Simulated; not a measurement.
# HfBiO4: from a guess to a relaxed structure, part 3 of 3

The task: take a trial cell of HfBiO4 to zero force and stress.

DFT PBE, scalar-relativistic, plane waves, PAW.

**4. Relaxation on the finer mesh**

The end of the coarse run is made exact in the group found at a tolerance of 0.06 Å and reduced to its primitive cell.

File input.yaml:

```yaml
crystal:
  lattice:
    - [0.0, 3.3245668139, 3.3245668139]
    - [3.3245668139, 0.0, 3.3245668139]
    - [3.3245668139, 3.3245668139, 0.0]
  atoms:
    - { symbol: Hf, position: [0.5, 0.5, 0.5] }
    - { symbol: Bi, position: [0.75, 0.75, 0.75] }
    - { symbol: O, position: [0.61467144, 0.1284428533, 0.1284428533] }
    - { symbol: O, position: [0.1284428533, 0.1284428533, 0.1284428533] }
    - { symbol: O, position: [0.1284428533, 0.61467144, 0.1284428533] }
    - { symbol: O, position: [0.1284428533, 0.1284428533, 0.61467144] }
basis:
  ecutwfc: 420
kpoints:
  mp_grid: { grid: [10, 10, 10] }
hamiltonian:
  xc: pbe
scf:
  occupations: { method: gaussian, width: 0.1 }
output:
  forces: true
  stress: true
  eigenvalues: true
  write_density: true
  write_potential: true
  elf: true
  volumetric_format: npy
relax:
  adjacent_minimum: "off"
  f_tol: 0.01
  max_steps: 80
  cell: { stress_tol: 0.05 }
```

Run with:

```console
$ dft run input.yaml --threads 1 --pin off --max-ram 2560MiB --backend cpu --events-out ev --progress --plain --runs-dir out
```

The log of the run:

```text
Warning: RAYON_NUM_THREADS=1 ignored (pool sized by the plan → 1); use --threads N
Engine: dft, x86_64-unknown-linux-gnu
Pseudopotentials: kind: paw
Pseudopotential: Hf, paw, valence charge 26, recommended cutoff 420 eV (normal), Hf.paw
Pseudopotential: Bi, paw, valence charge 15, recommended cutoff 420 eV (normal), Bi.paw
Pseudopotential: O, paw, valence charge 6, recommended cutoff 420 eV (normal), O.paw
Functional definition: PBE
  parameter kappa = 0.804
  parameter beta = 0.06672455060314922
  exchange = pbe_x(kappa = kappa, mu = beta*pi^2/3)
  correlation = pbe_c(beta = beta)
Crystal: 6 atoms, lattice volume = 73.491 Å³
Basis set: ecut = 420 eV, 1459 PW (Γ), exchange–correlation on 64×64×64 points (8 copies of the dense FFT grid, shifted against one another)
Bands: 39, of which v1, the nominal top of the filled ones, is band 33 counted from 1 (32 counted from 0)
Symmetry: 24 space group operations
Space group: F-43m (ITA 216), of the structure as read, at distance tolerance 4.2e-5 Å
k-points: 47 of 1000 (time reversal used)
Non-local potential: Hf, projectors of the file, l = 0: 3, l = 1: 2, l = 2: 2, l = 3: 3
Non-local potential: Bi, projectors of the file, l = 0: 2, l = 1: 2, l = 2: 2, l = 3: 2
Non-local potential: O, projectors of the file, l = 0: 2, l = 1: 2, l = 2: 1
PAW form: soft (Blöchl's): semilocal exchange-correlation on the pseudo side does not see the compensation charge
PAW one-centre angular grid: Hf, 590 points (default); XC on 64 Gauss nodes
PAW one-centre angular grid: Bi, 590 points (default); XC on 64 Gauss nodes
PAW one-centre angular grid: O, 110 points (default); XC on 64 Gauss nodes
Initial density: superposition of atomic densities (neutral atoms: chi_scale 0, normalization atom), corrected by the library's trained network
Initial wavefunctions: pseudopotential atomic-orbital guess
Functional: x = pbe(κ = 0.804, μ = 0.2195149727645171), c = pbe(β = 0.06672455060314922)
SCF iter   1: F=—  HF=-30375.163404 eV  |F-HF|=—  |Δ(HF+E_count)|=         —  Δρ=3.21e-2  dr2=1.05e0  ethr=1.77e-3  ⟨swp⟩=5.8  Hψ=6432  notcnv=0
preconditioner: auto → Kerker (q_TF=auto, 2.673 Å⁻¹)  [metal: Δε(μ)=0.009 eV  Ē_g=15.059 eV  σ=0.100 eV  W_gap=0.05  n_scr=26 (ndim 8)  ℏωp=34.4 eV  f_vac=0.000  D(μ)=6.76/eV (n_scr^D=64)]
SCF iter   2: F=—  HF=-30375.078086 eV  |F-HF|=—  |Δ(HF+E_count)|=   8.53e-2  Δρ=1.09e-2  dr2=2.02e-1  ethr=1.62e-3  ⟨swp⟩=1.0  Hψ=2209  notcnv=0
SCF iter   3: F=—  HF=-30375.057754 eV  |F-HF|=—  |Δ(HF+E_count)|=   2.03e-2  Δρ=3.89e-3  dr2=7.25e-3  ethr=3.11e-4  ⟨swp⟩=1.0  Hψ=1802  notcnv=0  defer=2
SCF iter   4: F=—  HF=-30375.056802 eV  |F-HF|=—  |Δ(HF+E_count)|=   9.52e-4  Δρ=1.25e-3  dr2=1.34e-3  ethr=1.11e-5  ⟨swp⟩=2.0  Hψ=3333  notcnv=0  defer=2
SCF iter   5: F=—  HF=-30375.056232 eV  |F-HF|=—  |Δ(HF+E_count)|=   5.70e-4  Δρ=5.78e-4  dr2=2.64e-4  ethr=2.06e-6  ⟨swp⟩=2.0  Hψ=3178  notcnv=0  defer=2
SCF iter   6: F=—  HF=-30375.056226 eV  |F-HF|=—  |Δ(HF+E_count)|=   6.32e-6  Δρ=5.53e-4  dr2=3.01e-4  ethr=4.06e-7  ⟨swp⟩=2.1  Hψ=2824  notcnv=0  defer=2
SCF iter   7: F=—  HF=-30375.056205 eV  |F-HF|=—  |Δ(HF+E_count)|=   2.08e-5  Δρ=1.89e-4  dr2=3.28e-5  ethr=4.06e-7  ⟨swp⟩=1.0  Hψ=1802  notcnv=0  defer=2
SCF iter   8: F=—  HF=-30375.056214 eV  |F-HF|=—  |Δ(HF+E_count)|=   8.49e-6  Δρ=3.32e-5  dr2=1.04e-6  ethr=5.05e-8  ⟨swp⟩=1.0  Hψ=1803  notcnv=0  defer=3
SCF iter   9: F=-30375.056213 eV  HF=-30375.056213 eV  |F-HF|=4.40e-8  |Δ(HF+E_count)|=   9.80e-8  Δρ=7.21e-6  dr2=5.50e-8  ethr=1.54e-10  ⟨swp⟩=10.6  Hψ=13682  notcnv=0
SCF 1 converged in 9 iterations: F = -30375.056213 eV  dr2 = 5.50e-8
relax step   1: F+E_penalty+E_count = -30375.05621344 eV  Δ(F+E_penalty+E_count) = +0.000e0 eV  max|allowed force component| = 2.592e-2 eV/Å  Δτ_max = 0.0000 Å  P = +0.183 GPa  Ω = 73.491 Å³  (9 SCF iters, dr2 threshold 1.00e-7 eV, accepted)
Crystal: 6 atoms, lattice volume = 73.632 Å³
Initial density: handed on by an earlier stage of this run
Initial wavefunctions: those handed on with the density
iter 1 solved again at ethr=1.79e-6 eV; its pass at ethr=3.10e-3 eV (dr2=1.16e-3 eV) is discarded
SCF iter   1: F=—  HF=-30375.055950 eV  |F-HF|=—  |Δ(HF+E_count)|=         —  Δρ=9.86e-4  dr2=1.14e-3  ethr=1.79e-6  ⟨swp⟩=1.0  Hψ=6458  notcnv=0
preconditioner: auto → Kerker (q_TF=auto, 2.672 Å⁻¹)  [metal: Δε(μ)=0.007 eV  Ē_g=15.012 eV  σ=0.100 eV  W_gap=0.04  n_scr=26 (ndim 8)  ℏωp=34.3 eV  f_vac=0.000  D(μ)=8.21/eV (n_scr^D=112)]
SCF iter   2: F=—  HF=-30375.055865 eV  |F-HF|=—  |Δ(HF+E_count)|=   8.45e-5  Δρ=3.78e-4  dr2=2.26e-4  ethr=1.76e-6  ⟨swp⟩=1.0  Hψ=1833  notcnv=0
SCF iter   3: F=—  HF=-30375.055837 eV  |F-HF|=—  |Δ(HF+E_count)|=   2.83e-5  Δρ=1.33e-4  dr2=1.76e-5  ethr=3.48e-7  ⟨swp⟩=1.0  Hψ=1833  notcnv=0
SCF iter   4: F=—  HF=-30375.055842 eV  |F-HF|=—  |Δ(HF+E_count)|=   4.95e-6  Δρ=5.17e-5  dr2=1.96e-6  ethr=2.70e-8  ⟨swp⟩=2.0  Hψ=3365  notcnv=0
SCF iter   5: F=—  HF=-30375.055840 eV  |F-HF|=—  |Δ(HF+E_count)|=   1.94e-6  Δρ=2.47e-5  dr2=4.67e-7  ethr=3.02e-9  ⟨swp⟩=2.0  Hψ=3254  notcnv=0
SCF iter   6: F=-30375.055840 eV  HF=-30375.055840 eV  |F-HF|=1.52e-8  |Δ(HF+E_count)|=   4.18e-8  Δρ=4.15e-6  dr2=2.77e-8  ethr=1.29e-10  ⟨swp⟩=7.0  Hψ=13186  notcnv=0
SCF 2 converged in 6 iterations: F = -30375.055840 eV  dr2 = 2.77e-8
relax step   2: F+E_penalty+E_count = -30375.05584006 eV  Δ(F+E_penalty+E_count) = +3.734e-4 eV  max|allowed force component| = 1.738e-3 eV/Å  Δτ_max = 0.0028 Å  P = -0.122 GPa  Ω = 73.632 Å³  energy of the carried Pulay correction = -6.626e-4 eV  (6 SCF iters, dr2 threshold 8.38e-8 eV, accepted)
Crystal: 6 atoms, lattice volume = 73.553 Å³
iter 1 solved again at ethr=2.64e-7 eV; its pass at ethr=3.10e-3 eV (dr2=1.72e-4 eV) is discarded
SCF iter   1: F=—  HF=-30375.056246 eV  |F-HF|=—  |Δ(HF+E_count)|=         —  Δρ=3.29e-4  dr2=1.67e-4  ethr=2.64e-7  ⟨swp⟩=1.0  Hψ=6464  notcnv=0
preconditioner: auto → Kerker (q_TF=auto, 2.673 Å⁻¹)  [metal: Δε(μ)=0.008 eV  Ē_g=15.016 eV  σ=0.100 eV  W_gap=0.04  n_scr=26 (ndim 8)  ℏωp=34.4 eV  f_vac=0.000  D(μ)=8.11/eV (n_scr^D=112)]
SCF iter   2: F=—  HF=-30375.056237 eV  |F-HF|=—  |Δ(HF+E_count)|=   8.88e-6  Δρ=1.46e-4  dr2=3.86e-5  ethr=2.56e-7  ⟨swp⟩=1.0  Hψ=1833  notcnv=0
SCF iter   3: F=—  HF=-30375.056245 eV  |F-HF|=—  |Δ(HF+E_count)|=   8.09e-6  Δρ=4.34e-5  dr2=2.84e-6  ethr=5.94e-8  ⟨swp⟩=1.3  Hψ=1852  notcnv=0
SCF iter   4: F=—  HF=-30375.056237 eV  |F-HF|=—  |Δ(HF+E_count)|=   7.94e-6  Δρ=1.95e-5  dr2=2.17e-7  ethr=4.37e-9  ⟨swp⟩=2.0  Hψ=3345  notcnv=0
SCF iter   5: F=—  HF=-30375.056237 eV  |F-HF|=—  |Δ(HF+E_count)|=   1.36e-7  Δρ=8.36e-6  dr2=4.42e-8  ethr=3.34e-10  ⟨swp⟩=2.4  Hψ=3478  notcnv=0
SCF iter   6: F=-30375.056237 eV  HF=-30375.056237 eV  |F-HF|=1.72e-9  |Δ(HF+E_count)|=   2.28e-9  Δρ=1.60e-6  dr2=3.33e-9  ethr=5.72e-11  ⟨swp⟩=8.0  Hψ=11587  notcnv=0
SCF 3 converged in 6 iterations: F = -30375.056237 eV  dr2 = 3.33e-9
relax step   3: F+E_penalty+E_count = -30375.05623675 eV  Δ(F+E_penalty+E_count) = -3.967e-4 eV  max|allowed force component| = 1.344e-3 eV/Å  Δτ_max = 0.0005 Å  P = +0.028 GPa  Ω = 73.553 Å³  energy of the carried Pulay correction = -2.897e-4 eV  (6 SCF iters, dr2 threshold 3.71e-8 eV, accepted)
Initial wavefunctions: pseudopotential atomic-orbital guess (no wavefunctions were taken with the density)
iter 1 solved again at ethr=1.21e-7 eV; its pass at ethr=3.10e-3 eV (dr2=7.89e-5 eV) is discarded
SCF iter   1: F=—  HF=-30375.056426 eV  |F-HF|=—  |Δ(HF+E_count)|=         —  Δρ=6.34e-6  dr2=1.04e-8  ethr=1.21e-7  ⟨swp⟩=4.0  Hψ=11806  notcnv=0
eigensolver tolerance schedule: the retry pair's looser diagonalisation over-reported the residual by 7552.99 of it (diagonalisation noise at 0.42 of the residual, at the tolerance the schedule requests for it); recorded, not acted on — ethr = c·dr2/N_el stays at c = 1.0e-1
preconditioner: auto → Kerker (q_TF=auto, 2.673 Å⁻¹)  [metal: Δε(μ)=0.008 eV  Ē_g=15.016 eV  σ=0.100 eV  W_gap=0.04  n_scr=26 (ndim 8)  ℏωp=34.4 eV  f_vac=0.000  D(μ)=8.13/eV (n_scr^D=112)]
SCF iter   2: F=—  HF=-30375.056437 eV  |F-HF|=—  |Δ(HF+E_count)|=   1.03e-5  Δρ=3.07e-6  dr2=2.69e-9  ethr=1.61e-11  ⟨swp⟩=3.7  Hψ=5056  notcnv=0
SCF iter   3: F=—  HF=-30375.056437 eV  |F-HF|=—  |Δ(HF+E_count)|=   1.30e-9  Δρ=9.22e-7  dr2=6.52e-10  ethr=4.13e-12  ⟨swp⟩=2.0  Hψ=2917  notcnv=0
SCF iter   4: F=—  HF=-30375.056437 eV  |F-HF|=—  |Δ(HF+E_count)|=  3.64e-12  Δρ=4.64e-7  dr2=2.12e-10  ethr=1.00e-12  ⟨swp⟩=2.0  Hψ=3341  notcnv=0
iter 5 did not close the SCF: its close was put off for the readings that it lacked (scf_convergence_deferred on its scf_iter line)
SCF iter   5: F=-30375.056437 eV  HF=-30375.056437 eV  |F-HF|=2.18e-11  |Δ(HF+E_count)|=  4.37e-11  Δρ=1.91e-7  dr2=4.75e-11  ethr=1.00e-12  ⟨swp⟩=2.0  Hψ=2173  notcnv=0
SCF iter   6: F=-30375.056437 eV  HF=-30375.056437 eV  |F-HF|=3.64e-12  |Δ(HF+E_count)|=  1.09e-11  Δρ=7.00e-8  dr2=4.26e-12  ethr=1.00e-12  ⟨swp⟩=5.0  Hψ=8745  notcnv=0
SCF 4 converged in 6 iterations: F = -30375.056437 eV  dr2 = 4.26e-12
relax step   4: F+E_penalty+E_count = -30375.05643671 eV  Δ(F+E_penalty+E_count) = -2.000e-4 eV  max|allowed force component| = 1.355e-3 eV/Å  Δτ_max = 0.0000 Å  P = +0.035 GPa  Ω = 73.553 Å³  stress off target by 3.48e-2 GPa  SCF on the basis re-selected at this cell (its energy is not comparable with the rows above)  (6 SCF iters)
basis re-selected at this cell: Δ(F+E_penalty+E_count) = -2.000e-4 eV, ΔP = +0.006 GPa vs the last step (what re-selecting the basis moved, of the pressure what is left beyond the Pulay correction that the steps carried, after the strain that the cell walked since its last selection, with what the two solves' SCF thresholds leave and, on support functions, any second-order correction that the steps lacked; it is no measure of the basis error at this ecutwfc). This SCF's stress stands 3.48e-2 GPa from its target on what of the cell is left free (relax.cell.stress_tol is 5.00e-2 GPa) and its largest allowed force component is 1.36e-3 eV/Å (relax.f_tol is 1.00e-2 eV/Å): within both
SCF converged after 6 iterations
Free energy (F): -30375.056437 eV
Harris-Foulkes:  -30375.056437 eV  (|F-HF|=3.64e-12)
Internal energy: -30375.015765 eV  (E = F + TS)
E sigma→0 (E₀):  -30375.036101 eV
Entropy (-TS):   -0.040672 eV (-6.779 meV/atom)
Fermi energy:    14.042367 eV
--- Per-component energies (eV) ---
  E_band       = -56.162054
  E_kinetic    = 1402.905506
  E_local      = -7654.982875  (includes V_loc(G=0)·N_el)
  E_nonlocal   = -489.998015
  E_hartree    = 3228.327968
  E_xc         = -740.314911
  E_vxc        = -779.047049  (∫ρ·V_xc dr)
  E_paw        = -18213.840683  (= ΣΔE_a)
  E_vpaw       = 1008.295934  (= ΣTr[D̂ρ^β])
  E_aug_tail   = 0.008465  (compensation charges beyond the density's cutoff)
  E_ewald      = -7907.121221
  E_smearing   = -0.040672  (= −TS)
  E_closure    = 0.000000  (closes the sum)
  Σ components = -30375.056437   (vs F -30375.056437, Δ=0.00e0)
--- Forces (eV/Å), atoms counted from 1 ---
  atom   1  Hf     0.00000000     0.00000000     0.00000000
  atom   2  Bi    -0.00000000     0.00000000     0.00000000
  atom   3  O      0.00135504    -0.00135504    -0.00135504
  atom   4  O      0.00135504     0.00135504     0.00135504
  atom   5  O     -0.00135504     0.00135504    -0.00135504
  atom   6  O     -0.00135504    -0.00135504     0.00135504
  max |Σ_I F_I| component: 1.90e-16 eV/Å
--- Stress (GPa, compression-positive) ---
        0.034788       0.000000       0.000000
       -0.000000       0.034788      -0.000000
        0.000000      -0.000000       0.034788
  P = ⅓ Tr σ = 0.0348 GPa (0.348 kbar)
--- Band table (eV; the first three rows and the last of 47) ---
  k-point 0: bands = ["-49.4137", "-17.9963", "-17.9963", "-17.9963", "-9.0997", "-9.0997", "-9.0997", "-9.0613", "-9.0613", "-5.5570", "-2.5501", "-2.5501", "-2.5501", "0.5897", "0.6151", "0.6151", "0.6151", "0.6164", "0.6164", "0.6164", "3.7132", "8.1241", "8.2365", "8.2365", "8.2365", "9.5059", "9.5059", "13.4155", "13.4155", "13.4155", "13.5896", "13.5896", "13.5896", "14.7448", "14.7448", "14.7448", "17.4426", "17.4426", "18.9929"]
  k-point 1: bands = ["-49.4137", "-17.9977", "-17.9964", "-17.9964", "-9.1019", "-9.1001", "-9.1001", "-9.0614", "-9.0614", "-5.5009", "-2.6231", "-2.5523", "-2.5523", "0.5909", "0.6135", "0.6135", "0.6149", "0.6164", "0.6176", "0.6176", "3.6144", "8.1384", "8.2611", "8.2611", "8.5820", "9.5611", "9.5611", "13.2133", "13.2133", "13.3315", "13.4193", "13.7080", "13.7080", "14.5201", "14.7257", "14.7257", "17.4001", "17.4001", "18.5329"]
  k-point 2: bands = ["-49.4137", "-18.0011", "-17.9965", "-17.9965", "-9.1080", "-9.1006", "-9.1006", "-9.0619", "-9.0619", "-5.3400", "-2.8273", "-2.5580", "-2.5580", "0.5937", "0.6117", "0.6117", "0.6146", "0.6165", "0.6184", "0.6184", "3.4044", "8.3313", "8.3385", "8.3385", "9.2630", "9.7112", "9.7112", "12.7687", "12.7687", "12.8530", "13.4288", "13.9378", "13.9378", "14.0121", "14.6751", "14.6751", "17.2677", "17.2677", "18.2204"]
  k-point 46: bands = ["-49.4135", "-18.0065", "-18.0027", "-17.9990", "-9.1231", "-9.1108", "-9.1034", "-9.0753", "-9.0599", "-4.1951", "-3.8974", "-2.6846", "-2.6671", "0.6020", "0.6101", "0.6102", "0.6140", "0.6174", "0.6188", "0.6217", "2.7812", "8.0182", "9.0532", "9.6764", "10.7497", "10.7548", "10.9330", "11.1627", "11.6199", "12.1954", "12.5486", "13.4763", "13.8799", "13.9722", "14.9458", "15.8102", "16.4603", "16.9916", "17.1023"]
--- Relaxed structure (3 steps of the walk, 3 accepted, 1 SCFs on fresh bases) ---
  F+E_penalty+E_count = -30375.05643671 eV   max|allowed force component| = 1.355e-3 eV/Å   (the final SCF, on the basis selected at the relaxed cell)
  cell:  # Å, volume = 73.5529 Å³
    - [-1.7324264911845005e-33, 3.325497844411599, 3.325497844411599]
    - [3.325497844411599, -7.541150608685474e-33, 3.325497844411599]
    - [3.325497844411599, 3.325497844411599, -7.031613405395915e-33]
  atoms:
    - { symbol: Hf, position: [0.49999999999999994, 0.49999999999999994, 0.49999999999999994] }
    - { symbol: Bi, position: [0.7499999999999999, 0.7499999999999999, 0.7499999999999999] }
    - { symbol: O, position: [0.6155078034015603, 0.1281640655328132, 0.12816406553281323] }
    - { symbol: O, position: [0.1281640655328132, 0.1281640655328132, 0.1281640655328132] }
    - { symbol: O, position: [0.1281640655328132, 0.6155078034015603, 0.12816406553281323] }
    - { symbol: O, position: [0.1281640655328132, 0.1281640655328132, 0.6155078034015603] }
```

Wall time 1.8 min (1 thread of Intel Xeon at 2.50GHz (Skylake/Cascade Lake), shared host); peak memory 0.44 GiB.

Step by step:

| step | energy from step 1 (eV/cell) | largest force component (eV/Å) | pressure (GPa) | volume (Å³) |
| --- | --- | --- | --- | --- |
| 1 | 0.0000 | 0.0259 | 0.18 | 73.49 |
| 2 | 0.0004 | 0.0017 | -0.12 | 73.63 |
| 3 | 0.0000 | 0.0013 | 0.03 | 73.55 |
| 4 | -0.0002 | 0.0014 | 0.03 | 73.55 |

Step 1 is the start. Step 4 repeats the geometry before it on a plane-wave basis chosen anew for that cell, so its energy need not be comparable with the rows above.

Lengths and angles in the start's conventional setting:

|  | before | after | change |
| --- | --- | --- | --- |
| a (Å) | 6.649 | 6.651 | 0.0 % |
| b (Å) | 6.649 | 6.651 | 0.0 % |
| c (Å) | 6.649 | 6.651 | 0.0 % |
| volume (Å³/atom) | 12.25 | 12.26 | +0.1 % |
| shortest distance (Å) | 2.286 | 2.292 | +0.3 % |
| space group (0.01 Å) | F-43m | F-43m | same |

The run keeps the 24 symmetry operations of the start, so it could not have lowered the symmetry.

The maps below are laid out on this run's own conventional cell (a, b, c = 6.651, 6.651, 6.651 Å).

Density in a lattice plane of the grid's cell (edges 6.65 and 6.65 Å, at 0.128 of the third edge), which holds O.

Values in e/Å³, 12 rows by 12 columns:
```
0.40 3.74 4.22 0.58 0.14 0.29 0.68 0.38 0.26 0.23 0.16 0.12
0.46 4.22 4.37 0.57 0.14 0.14 0.17 0.26 0.52 0.78 0.41 0.16
0.20 0.58 0.57 0.26 0.57 0.58 0.20 0.23 0.78 1.65 0.78 0.23
0.17 0.14 0.14 0.57 4.37 4.22 0.46 0.16 0.41 0.78 0.52 0.26
0.68 0.30 0.14 0.58 4.22 3.74 0.40 0.12 0.16 0.23 0.26 0.38
1.93 0.68 0.17 0.20 0.46 0.40 0.19 0.40 0.46 0.20 0.17 0.68
0.68 0.38 0.26 0.23 0.16 0.12 0.40 3.74 4.22 0.58 0.14 0.29
0.17 0.26 0.52 0.78 0.41 0.16 0.46 4.22 4.37 0.57 0.14 0.14
0.20 0.23 0.78 1.65 0.78 0.23 0.20 0.58 0.57 0.26 0.57 0.58
0.46 0.16 0.41 0.78 0.52 0.26 0.17 0.14 0.14 0.57 4.37 4.22
0.40 0.12 0.16 0.23 0.26 0.38 0.68 0.30 0.14 0.58 4.22 3.74
0.19 0.40 0.46 0.20 0.17 0.68 1.93 0.68 0.17 0.20 0.46 0.40
```
Columns run along the first of these edges and rows up along the second, over one cell in 12 and 12 even steps from the bottom left corner. Atoms in the plane (fractional): O at (0.13, 0.87), O at (0.63, 0.37), O at (0.37, 0.63), O at (0.87, 0.13).

ELF in the same plane.

Ten even steps from ' ' (0.06) to '@' (0.83):
```
::##@@@@@@@@**..    ..--==--::..::::........    
**@@%%**%%@@%%::      ......::--====--::..    ..
##@@%%++##@@##::          ..--++++====--::..  ..
++@@@@@@@@%%--    ::::..  ..--============::....
::++##%%**::  ::**%%##++::..::--==========--::..
  ..::::    --%%@@@@@@@@++....::============--..
          ::##@@##++%%@@##..  ..::--====++++--..
....      ::%%@@%%**%%@@**..    ..::--====--::..
==--..    ..**@@@@@@@@##::    ........::::..::--
++==::      ::==**##++::  ..++##**==::      ::==
==--::..::::........    ::##@@@@@@@@**..    ..--
....::--====--::..    ..**@@%%**%%@@%%::      ..
  ..--++++====--::..  ..##@@%%++##@@##::        
  ..--============::....++@@@@@@@@%%--    ::::..
::..::--==========--::..::++##%%**::  ::**%%##++
++....::============--..  ..::::    --%%@@@@@@@@
##..  ..::--====++++--..          ::##@@##++%%@@
**..    ..::--====--::......      ::%%@@%%**%%@@
::    ........::::..::--==--..    ..**@@@@@@@@##
  ..++##**==::      ::==++==::      ::==**##++::
```
Columns run along the first of these edges and rows up along the second, over one cell in 24 and 20 even steps from the bottom left corner. Atoms in the plane (fractional): O at (0.13, 0.87), O at (0.63, 0.37), O at (0.37, 0.63), O at (0.87, 0.13).

Both are smooth fields of the valence electrons: close to the nuclei they are not physical.

Maxima of ELF outside the ion cores: 0.85 beside O, off the lines to its neighbours, 0.6 Å from O; 0.85 in the shell around O, 0.6 Å from O; 0.47 on the Bi–Hf line, 1.3 Å from Bi.

**5. Outcome**

This closing draws on all 3 parts. Changes of volume or cell count from the first structure of part 1.

```
                                                              quantity                                                                      value
                                symmetry at the end (tolerance 0.05 Å)                                                space group F-43m (No. 216)
                                                     conventional cell  a = 6.651 Å, b = 6.651 Å, c = 6.651 Å, α = 90.00°, β = 90.00°, γ = 90.00°
                                                                volume                                                              12.26 Å³/atom
energy over the elements (uncorrected; H, N, O, F and Cl as molecules)                                                              +0.46 eV/atom
                                                       gap on the mesh                                                               none (metal)
```

The space group F-43m (No. 216) is kept, and the volume per atom shrinks by 9.6 % from the first guess. The formation energy is positive, so the separate elements lie lower. No finished test with a distortion of lower symmetry is shown, so the end may be a saddle point. Spin-orbit coupling is left out for Bi, Hf. The final runs have no spin polarisation, so a magnetic state may lie lower.
